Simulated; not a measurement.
**Be3P2: one candidate structure**

Aim: relax Be3P2 from this start, structure listed in a database for this formula (Ia-3, No. 206), and see where it ends.

Method: DFT PBE, scalar-relativistic, plane waves, PAW.

**1. The system as given**

The structure is cubic, space group Ia-3 (No. 206). The conventional cell has a = 10.194 Å, b = 10.194 Å, c = 10.194 Å, α = 90.00°, β = 90.00°, γ = 90.00°. Around Be (site symmetry 1) lie 4 P at 2.18 to 2.23 Å. P (site symmetry 2) has 6 Be at 2.18 to 2.23 Å as nearest neighbours. P (site symmetry -3) is surrounded by 6 Be at 2.19 Å.

Coordinates:

```
Be P
1.0
    -5.09720    5.09720    5.09720
     5.09720   -5.09720    5.09720
     5.09720    5.09720   -5.09720
Be P
24 16
Direct
  0.99082 0.74693 0.99540
  0.25153 0.99542 0.50460
  0.50460 0.25153 0.99542
  0.50918 0.50458 0.75611
  0.75153 0.24693 0.25611
  0.50458 0.75611 0.50918
  0.00458 0.49540 0.74847
  0.25611 0.75153 0.24693
  0.99542 0.50460 0.25153
  0.24389 0.49082 0.49542
  0.49540 0.74847 0.00458
  0.24693 0.25611 0.75153
  0.49082 0.49542 0.24389
  0.75611 0.50918 0.50458
  0.99540 0.99082 0.74693
  0.00460 0.00918 0.25307
  0.00918 0.25307 0.00460
  0.74693 0.99540 0.99082
  0.24847 0.75307 0.74389
  0.75307 0.74389 0.24847
  0.74389 0.24847 0.75307
  0.49542 0.24389 0.49082
  0.74847 0.00458 0.49540
  0.25307 0.00460 0.00918
  0.50636 0.25636 0.25000
  0.00636 0.75636 0.25000
  0.75000 0.49364 0.74364
  0.49364 0.74364 0.75000
  0.74364 0.75000 0.49364
  0.75000 0.99364 0.24364
  0.24364 0.75000 0.99364
  0.25000 0.50636 0.25636
  0.75636 0.25000 0.00636
  0.50000 0.00000 0.50000
  0.25000 0.00636 0.75636
  0.00000 0.50000 0.50000
  0.25636 0.25000 0.50636
  0.99364 0.24364 0.75000
  0.50000 0.50000 0.00000
  0.00000 0.00000 0.00000
```

**2. A first look at the start**

File input.yaml:

```yaml
crystal:
  lattice:
    - [-5.0972008698, 5.0972008698, 5.0972008698]
    - [5.0972008698, -5.0972008698, 5.0972008698]
    - [5.0972008698, 5.0972008698, -5.0972008698]
  atoms:
    - { symbol: Be, position: [0.99082302, 0.74693117, 0.99540212] }
    - { symbol: Be, position: [0.25152905, 0.9954209, 0.50459788] }
    - { symbol: Be, position: [0.50459788, 0.25152905, 0.9954209] }
    - { symbol: Be, position: [0.50917698, 0.5045791, 0.75610815] }
    - { symbol: Be, position: [0.75152905, 0.24693117, 0.25610815] }
    - { symbol: Be, position: [0.5045791, 0.75610815, 0.50917698] }
    - { symbol: Be, position: [0.0045791, 0.49540212, 0.74847095] }
    - { symbol: Be, position: [0.25610815, 0.75152905, 0.24693117] }
    - { symbol: Be, position: [0.9954209, 0.50459788, 0.25152905] }
    - { symbol: Be, position: [0.24389185, 0.49082302, 0.4954209] }
    - { symbol: Be, position: [0.49540212, 0.74847095, 0.0045791] }
    - { symbol: Be, position: [0.24693117, 0.25610815, 0.75152905] }
    - { symbol: Be, position: [0.49082302, 0.4954209, 0.24389185] }
    - { symbol: Be, position: [0.75610815, 0.50917698, 0.5045791] }
    - { symbol: Be, position: [0.99540212, 0.99082302, 0.74693117] }
    - { symbol: Be, position: [0.00459788, 0.00917698, 0.25306883] }
    - { symbol: Be, position: [0.00917698, 0.25306883, 0.00459788] }
    - { symbol: Be, position: [0.74693117, 0.99540212, 0.99082302] }
    - { symbol: Be, position: [0.24847095, 0.75306883, 0.74389185] }
    - { symbol: Be, position: [0.75306883, 0.74389185, 0.24847095] }
    - { symbol: Be, position: [0.74389185, 0.24847095, 0.75306883] }
    - { symbol: Be, position: [0.4954209, 0.24389185, 0.49082302] }
    - { symbol: Be, position: [0.74847095, 0.0045791, 0.49540212] }
    - { symbol: Be, position: [0.25306883, 0.00459788, 0.00917698] }
    - { symbol: P, position: [0.50635764, 0.25635764, 0.25] }
    - { symbol: P, position: [0.00635764, 0.75635764, 0.25] }
    - { symbol: P, position: [0.75, 0.49364236, 0.74364236] }
    - { symbol: P, position: [0.49364236, 0.74364236, 0.75] }
    - { symbol: P, position: [0.74364236, 0.75, 0.49364236] }
    - { symbol: P, position: [0.75, 0.99364236, 0.24364236] }
    - { symbol: P, position: [0.24364236, 0.75, 0.99364236] }
    - { symbol: P, position: [0.25, 0.50635764, 0.25635764] }
    - { symbol: P, position: [0.75635764, 0.25, 0.00635764] }
    - { symbol: P, position: [0.5, 0.0, 0.5] }
    - { symbol: P, position: [0.25, 0.00635764, 0.75635764] }
    - { symbol: P, position: [0.0, 0.5, 0.5] }
    - { symbol: P, position: [0.25635764, 0.25, 0.50635764] }
    - { symbol: P, position: [0.99364236, 0.24364236, 0.75] }
    - { symbol: P, position: [0.5, 0.5, 0.0] }
    - { symbol: P, position: [0.0, 0.0, 0.0] }
basis:
  ecutwfc: 420
kpoints:
  mp_grid: { grid: [4, 4, 4] }
hamiltonian:
  xc: pbe
scf:
  occupations: { method: gaussian, width: 0.1 }
  lower_state_search: "off"
output:
  forces: true
  stress: true
  eigenvalues: true
```

Launch:

```
dft run input.yaml --threads 1 --pin off --max-ram 2560MiB --backend cpu --events-out ev --progress --plain --runs-dir out
```

The program printed, cut to the lines that bear on the results:

```text
[...]
SCF converged after 6 iterations
Free energy (F): -14327.178211 eV
[...]
E sigma→0 (E₀):  -14327.178211 eV
Fermi energy:    7.176395 eV
[...]
--- Forces (eV/Å), atoms counted from 1 ---
  atom   1  Be    -0.00202367     0.00526098    -0.01308849
  atom   2  Be     0.00202367    -0.00526098    -0.01308849
  atom   3  Be    -0.01308849     0.00202367    -0.00526098
  atom   4  Be    -0.00202367    -0.00526098     0.01308849
  atom   5  Be    -0.00202367    -0.00526098    -0.01308849
  atom   6  Be    -0.00526098     0.01308849    -0.00202367
  atom   7  Be     0.00526098     0.01308849    -0.00202367
  atom   8  Be    -0.01308849    -0.00202367    -0.00526098
[...]
--- Stress (GPa, compression-positive) ---
        0.065625       0.000000       0.000000
       -0.000000       0.065625      -0.000000
        0.000000      -0.000000       0.065625
  P = ⅓ Tr σ = 0.0656 GPa (0.656 kbar)
--- Band table (eV; the first three rows and the last of 8) ---
[...]
```

It took 45 s on 1 thread of Arm Neoverse V1, shared host; peak memory 0.96 GiB.

Read-out: pressure 0.1 GPa, largest force 0.06 eV/Å, gap on this mesh 0.91 eV.

(Part 1 of 3 ends here.)
